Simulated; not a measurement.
# SnO2: biaxial against axial strain, part 2 of 2

The task, for SnO2: map the energy over biaxial and axial strain.

DFT r2SCAN, scalar-relativistic, plane waves, PAW.

## 7. Point p = 0.000, q = -0.080

The input, input.yaml:

```yaml
crystal:
  lattice:
    - [-1.9995434661, 1.9995434661, 4.6939183503]
    - [1.9995434661, -1.9995434661, 4.6939183503]
    - [1.9995434661, 1.9995434661, -4.6939183503]
  atoms:
    - { symbol: Sn, position: [0.75, 0.25, 0.5] }
    - { symbol: Sn, position: [0.0, 0.0, 0.0] }
    - { symbol: O, position: [0.7963663283, 0.7963663283, 0.0] }
    - { symbol: O, position: [0.9536336717, 0.4536336717, 0.5] }
    - { symbol: O, position: [0.2036336717, 0.2036336717, 0.0] }
    - { symbol: O, position: [0.5463663283, 0.0463663283, 0.5] }
basis:
  ecutwfc: 500
kpoints:
  mp_grid: { grid: [10, 10, 10] }
hamiltonian:
  xc: r2scan
scf:
  occupations: { method: gaussian, width: 0.05 }
output:
  forces: true
  stress: true
  eigenvalues: true
```

The run is started by

```console
dft run input.yaml --threads 2 --pin off --max-ram 5120MiB --backend cpu --events-out ev --progress --plain --runs-dir out
```

Standard output, cut to the lines that bear on the results:

```text
Warning: RAYON_NUM_THREADS=2 ignored (pool sized by the plan → 2); use --threads N
[...]
Pseudopotentials: kind: paw
Pseudopotential: Sn, paw, valence charge 14, recommended cutoff 500 eV (meta_gga), Sn.paw
Pseudopotential: O, paw, valence charge 6, recommended cutoff 500 eV (meta_gga), O.paw
Functional definition: r2SCAN
[...]
Crystal: 6 atoms, lattice volume = 75.068 Å³
Basis set: ecut = 500 eV, 1905 PW (Γ), exchange–correlation on 160×160×160 points (64 copies of the dense FFT grid, shifted against one another)
Bands: 32, of which v1, the nominal top of the filled ones, is band 26 counted from 1 (25 counted from 0)
Symmetry: 16 space group operations
Space group: I41/amd (ITA 141), of the structure as read, at distance tolerance 4.2e-5 Å
k-points: 102 of 1000
[...]
SCF iter   1: F=—  HF=-14350.915131 eV  |F-HF|=—  |Δ(HF+E_count)|=         —  Δρ=1.07e-2  dr2=6.15e-2  dr2_τ=3.74e-1  ethr=1.77e-3  ⟨swp⟩=6.2  Hψ=14614  notcnv=0  defer=14
[...]
SCF iter   7: F=-14351.059045 eV  HF=-14351.059045 eV  |F-HF|=1.91e-9  |Δ(HF+E_count)|=   5.31e-8  Δρ=3.66e-6  dr2=1.10e-8  dr2_τ=7.37e-10  ethr=1.92e-10  ⟨swp⟩=10.1  Hψ=14374  notcnv=0
[...]
SCF converged after 7 iterations
Free energy (F): -14351.059045 eV
[...]
E sigma→0 (E₀):  -14351.059045 eV
Fermi energy:    9.480264 eV
[...]
--- Forces (eV/Å), atoms counted from 1 ---
  atom   1  Sn     0.00000000    -0.00000000     0.00000000
  atom   2  Sn    -0.00000000     0.00000000     0.00000000
  atom   3  O      0.00000000    -0.00000000    -2.46958823
  atom   4  O     -0.00000000     0.00000000     2.46958823
  atom   5  O      0.00000000    -0.00000000     2.46958823
  atom   6  O     -0.00000000    -0.00000000    -2.46958823
[...]
--- Stress (GPa, compression-positive) ---
       12.452715       0.000000      -0.000000
        0.000000      12.452715      -0.000000
       -0.000000       0.000000      48.768812
  P = ⅓ Tr σ = 24.5581 GPa (245.581 kbar)
--- Band table (eV; the first three rows and the last of 102) ---
[...]
```

Run time: 16 s. Hardware: 2 threads of Arm Neoverse V2, shared host; peak memory 0.78 GiB.

## 8. Point p = 0.000, q = 0.080

input.yaml, as its differences from that of step 7:

```diff
@@ -2,5 +2,5 @@
   lattice:
-    - [-1.9995434661, 1.9995434661, 4.6939183503]
-    - [1.9995434661, -1.9995434661, 4.6939183503]
-    - [1.9995434661, 1.9995434661, -4.6939183503]
+    - [-1.9995434661, 1.9995434661, 5.5102519765]
+    - [1.9995434661, -1.9995434661, 5.5102519765]
+    - [1.9995434661, 1.9995434661, -5.5102519765]
   atoms:
```

The run is started by

```console
dft run input.yaml --threads 2 --pin off --max-ram 5120MiB --backend cpu --events-out ev --progress --plain --runs-dir out
```

Standard output, cut to the lines that bear on the results:

```text
[...]
SCF converged after 7 iterations
Free energy (F): -14351.453389 eV
[...]
E sigma→0 (E₀):  -14351.453389 eV
Fermi energy:    6.382811 eV
[...]
--- Forces (eV/Å), atoms counted from 1 ---
  atom   1  Sn    -0.00000000     0.00000000     0.00000000
  atom   2  Sn    -0.00000000    -0.00000000     0.00000000
  atom   3  O      0.00000000     0.00000000     0.85462319
  atom   4  O      0.00000000     0.00000000    -0.85462319
  atom   5  O     -0.00000000     0.00000000    -0.85462319
  atom   6  O     -0.00000000     0.00000000     0.85462319
[...]
--- Stress (GPa, compression-positive) ---
       -8.516334       0.000000       0.000000
        0.000000      -8.516334       0.000000
       -0.000000       0.000000     -19.284114
  P = ⅓ Tr σ = -12.1056 GPa (-121.056 kbar)
--- Band table (eV; the first three rows and the last of 102) ---
[...]
```

It took 17 s on 2 threads of Arm Neoverse V2, shared host; peak memory 0.7 GiB.

## 9. Point p = 0.080, q = -0.080

input.yaml, as its differences from that of step 8:

```diff
@@ -2,5 +2,5 @@
   lattice:
-    - [-1.9995434661, 1.9995434661, 5.5102519765]
-    - [1.9995434661, -1.9995434661, 5.5102519765]
-    - [1.9995434661, 1.9995434661, -5.5102519765]
+    - [-2.1595069434, 2.1595069434, 4.6939183503]
+    - [2.1595069434, -2.1595069434, 4.6939183503]
+    - [2.1595069434, 2.1595069434, -4.6939183503]
   atoms:
```

The run is started by

```console
dft run input.yaml --threads 2 --pin off --max-ram 5120MiB --backend cpu --events-out ev --progress --plain --runs-dir out
```

Standard output, cut to the lines that bear on the results:

```text
Warning: RAYON_NUM_THREADS=2 ignored (pool sized by the plan → 2); use --threads N
[...]
[... 4 set-up lines as earlier in the session ...]
[...]
Crystal: 6 atoms, lattice volume = 87.560 Å³
Basis set: ecut = 500 eV, 2201 PW (Γ), exchange–correlation on 180×180×180 points (64 copies of the dense FFT grid, shifted against one another)
Bands: 32, of which v1, the nominal top of the filled ones, is band 26 counted from 1 (25 counted from 0)
[... 1 set-up line as earlier in the session ...]
Space group: I41/amd (ITA 141), of the structure as read, at distance tolerance 4.4e-5 Å
k-points: 102 of 1000
[...]
SCF iter   1: F=—  HF=-14350.808733 eV  |F-HF|=—  |Δ(HF+E_count)|=         —  Δρ=1.06e-2  dr2=8.83e-2  dr2_τ=2.77e-1  ethr=1.77e-3  ⟨swp⟩=6.1  Hψ=14430  notcnv=0  defer=15
[...]
SCF iter   7: F=-14350.896996 eV  HF=-14350.896996 eV  |F-HF|=3.00e-8  |Δ(HF+E_count)|=   4.88e-8  Δρ=8.77e-6  dr2=7.49e-8  dr2_τ=3.95e-9  ethr=1.92e-10  ⟨swp⟩=8.4  Hψ=16314  notcnv=0
[...]
SCF converged after 7 iterations
Free energy (F): -14350.896996 eV
[...]
E sigma→0 (E₀):  -14350.896996 eV
Fermi energy:    6.839649 eV
[...]
--- Forces (eV/Å), atoms counted from 1 ---
  atom   1  Sn     0.00000000    -0.00000000     0.00000000
  atom   2  Sn     0.00000000     0.00000000     0.00000000
  atom   3  O      0.00000000    -0.00000000    -1.86385300
  atom   4  O      0.00000000    -0.00000000     1.86385300
  atom   5  O     -0.00000000     0.00000000     1.86385300
  atom   6  O      0.00000000     0.00000000    -1.86385300
[...]
--- Stress (GPa, compression-positive) ---
      -11.840627       0.000000       0.000000
        0.000000     -11.840627       0.000000
        0.000000      -0.000000      22.735888
  P = ⅓ Tr σ = -0.3151 GPa (-3.151 kbar)
--- Band table (eV; the first three rows and the last of 102) ---
[...]
```

Run time: 16 s. Hardware: 2 threads of Arm Neoverse V2, shared host; peak memory 0.94 GiB.

## 10. At p = 0.080, q = 0.000

input.yaml, as its differences from that of step 9:

```diff
@@ -2,5 +2,5 @@
   lattice:
-    - [-2.1595069434, 2.1595069434, 4.6939183503]
-    - [2.1595069434, -2.1595069434, 4.6939183503]
-    - [2.1595069434, 2.1595069434, -4.6939183503]
+    - [-2.1595069434, 2.1595069434, 5.1020851634]
+    - [2.1595069434, -2.1595069434, 5.1020851634]
+    - [2.1595069434, 2.1595069434, -5.1020851634]
   atoms:
```

The run is started by

```console
dft run input.yaml --threads 2 --pin off --max-ram 5120MiB --backend cpu --events-out ev --progress --plain --runs-dir out
```

Standard output, cut to the lines that bear on the results:

```text
[...]
SCF converged after 7 iterations
Free energy (F): -14350.946492 eV
[...]
E sigma→0 (E₀):  -14350.946492 eV
Fermi energy:    5.330813 eV
[...]
--- Forces (eV/Å), atoms counted from 1 ---
  atom   1  Sn     0.00000000     0.00000000     0.00000000
  atom   2  Sn     0.00000000    -0.00000000     0.00000000
  atom   3  O     -0.00000000     0.00000000     0.36347395
  atom   4  O      0.00000000     0.00000000    -0.36347395
  atom   5  O      0.00000000     0.00000000    -0.36347395
  atom   6  O     -0.00000000     0.00000000     0.36347395
[...]
--- Stress (GPa, compression-positive) ---
      -18.735624       0.000000       0.000000
        0.000000     -18.735624       0.000000
        0.000000       0.000000     -14.971719
  P = ⅓ Tr σ = -17.4810 GPa (-174.810 kbar)
--- Band table (eV; the first three rows and the last of 102) ---
[...]
```

Run time: 17 s. Hardware: 2 threads of Arm Neoverse V2, shared host; peak memory 0.93 GiB.

## 11. At p = 0.080, q = 0.080

input.yaml, as its differences from that of step 10:

```diff
@@ -2,5 +2,5 @@
   lattice:
-    - [-2.1595069434, 2.1595069434, 5.1020851634]
-    - [2.1595069434, -2.1595069434, 5.1020851634]
-    - [2.1595069434, 2.1595069434, -5.1020851634]
+    - [-2.1595069434, 2.1595069434, 5.5102519765]
+    - [2.1595069434, -2.1595069434, 5.5102519765]
+    - [2.1595069434, 2.1595069434, -5.5102519765]
   atoms:
@@ -24 +24,5 @@
   eigenvalues: true
+  write_density: true
+  write_potential: true
+  elf: true
+  volumetric_format: npy
```

The run is started by

```console
dft run input.yaml --threads 2 --pin off --max-ram 5120MiB --backend cpu --events-out ev --progress --plain --runs-dir out
```

Standard output, cut to the lines that bear on the results:

```text
Warning: RAYON_NUM_THREADS=2 ignored (pool sized by the plan → 2); use --threads N
[...]
[... 4 set-up lines as earlier in the session ...]
[...]
Crystal: 6 atoms, lattice volume = 102.788 Å³
Basis set: ecut = 500 eV, 2605 PW (Γ), exchange–correlation on 192×192×192 points (64 copies of the dense FFT grid, shifted against one another)
Bands: 32, of which v1, the nominal top of the filled ones, is band 26 counted from 1 (25 counted from 0)
[... 1 set-up line as earlier in the session ...]
Space group: I41/amd (ITA 141), of the structure as read, at distance tolerance 4.7e-5 Å
k-points: 102 of 1000
[...]
SCF iter   1: F=—  HF=-14349.815150 eV  |F-HF|=—  |Δ(HF+E_count)|=         —  Δρ=1.10e-2  dr2=1.13e-1  dr2_τ=1.51e-1  ethr=1.77e-3  ⟨swp⟩=6.0  Hψ=14954  notcnv=0  defer=6
[...]
SCF iter   7: F=-14349.852614 eV  HF=-14349.852614 eV  |F-HF|=2.71e-8  |Δ(HF+E_count)|=   6.60e-7  Δρ=6.52e-6  dr2=5.63e-8  dr2_τ=2.33e-9  ethr=1.92e-10  ⟨swp⟩=15.1  Hψ=26149  notcnv=0
[...]
SCF converged after 7 iterations
Free energy (F): -14349.852614 eV
[...]
E sigma→0 (E₀):  -14349.852610 eV
Entropy (-TS):   -0.000008 eV (-0.001 meV/atom)
Fermi energy:    4.091504 eV
[...]
--- Forces (eV/Å), atoms counted from 1 ---
  atom   1  Sn    -0.00000000     0.00000000     0.00000000
  atom   2  Sn    -0.00000000    -0.00000000     0.00000000
  atom   3  O      0.00000000    -0.00000000     1.03316467
  atom   4  O      0.00000000     0.00000000    -1.03316467
  atom   5  O      0.00000000     0.00000000    -1.03316467
  atom   6  O     -0.00000000     0.00000000     1.03316467
[...]
--- Stress (GPa, compression-positive) ---
      -22.949634       0.000000      -0.000000
        0.000000     -22.949634      -0.000000
        0.000000      -0.000000     -28.359914
  P = ⅓ Tr σ = -24.7531 GPa (-247.531 kbar)
--- Band table (eV; the first three rows and the last of 102) ---
[...]
```

Wall time 26 s (2 threads of Arm Neoverse V2, shared host); peak memory 1 GiB.

Axes a, b and c in the maps are those of this run's conventional cell (a, b, c = 4.319, 4.319, 11.021 Å).

Density in a lattice plane of the grid's cell (edges 4.32 and 11.02 Å, at 0.000 of the third edge), which holds Sn and O.

Ten even steps from '0' (0.01 e/Å³) to '9' (17.02 e/Å³):
```
2100242001
0000010000
1000000000
4200121002
1000494000
0000121000
0000000000
0000010000
0000242000
0000010000
0000000000
0000000000
0000000000
0000000000
1000000000
4200000002
1000000000
0000000000
2100000001
9400010004
```
Columns run along the first of these edges and rows up along the second, over one cell in 10 and 20 even steps from the bottom left corner. Atoms in the plane (fractional): Sn at (0.50, 0.75), Sn at (0.00, 0.00), O at (0.00, 0.80), O at (0.50, 0.95), O at (0.00, 0.20), O at (0.50, 0.55).

ELF in the same plane.

Ten even steps from ' ' (0.00) to '@' (0.83):
```
..::::##%%--%%##::::
--::..--%%@@%%--..::
@@%%--..::--::..--%%
--%%##::::..::::##%%
@@@@++::      ::++@@
**==::::::..::::::==
      ::------::    
    ::##@@@@@@##::  
    ++@@@@--@@@@++  
    ::%%@@@@@@%%::  
      ::++**++::    
                    
                    
**++::          ::++
@@@@%%::      ::%%@@
--@@@@++      ++@@@@
@@@@##::      ::##@@
----::          ::--
..::::::==**==::::::
    ::++@@@@@@++::  
```
Columns run along the first of these edges and rows up along the second, over one cell in 10 and 20 even steps from the bottom left corner. Atoms in the plane (fractional): Sn at (0.50, 0.75), Sn at (0.00, 0.00), O at (0.00, 0.80), O at (0.50, 0.95), O at (0.00, 0.20), O at (0.50, 0.55).

Both are smooth fields of the valence electrons: close to the nuclei they are not physical.

Outside the cores ELF peaks at 0.87 beside O, off the lines to its neighbours, 0.6 Å from O; 0.82 in the shell around O, 0.7 Å from O.

## 12. Results of the scan

Energy above the undisturbed cell in meV/atom; points alike by symmetry are filled in, and a dash was not computed:

```
 p \ q  -0.080  -0.040  0.000  0.040  0.080
-0.080   624.6       –  298.9      –  223.9
-0.040       –       –      –      –      –
 0.000   142.4       –    0.0      –   76.7
 0.040       –       –      –      –      –
 0.080   169.4       –  161.2      –  343.5
```

Pressure in GPa:

```csv
p \ q,-0.080,-0.040,0.000,0.040,0.080
-0.080,83.7,–,46.6,–,25.6
-0.040,–,–,–,–,–
0.000,24.6,–,0.0,–,-12.1
0.040,–,–,–,–,–
0.080,-0.3,–,-17.5,–,-24.8
```

Gap on the mesh in eV:

| p \ q | -0.080 | -0.040 | 0.000 | 0.040 | 0.080 |
| --- | --- | --- | --- | --- | --- |
| -0.080 | 4.99 | – | 3.89 | – | 3.04 |
| -0.040 | – | – | – | – | – |
| 0.000 | 3.56 | – | 2.33 | – | 1.25 |
| 0.040 | – | – | – | – | – |
| 0.080 | 2.52 | – | 1.26 | – | 0.18 |

## 13. Results

This closing draws on all 2 parts.

| quantity | value |
| --- | --- |
| highest point | 624.6 meV/atom at (p, q) = (-0.080, -0.080) |
| lowest point away from the origin | 76.7 meV/atom at (0.000, 0.080) |

**Reading.** The undisturbed cell is the lowest computed point. At |p| = |q| = 0.080, points where p and q have the same sign cost 484.0 meV/atom on average, those of opposite sign 196.7: stretching in the plane is cheaper with a contraction along z. The gap on the mesh runs from 0.18 to 4.99 eV over the map.

Spin-orbit coupling is left out, though the cell holds Sn; it can move the gap.
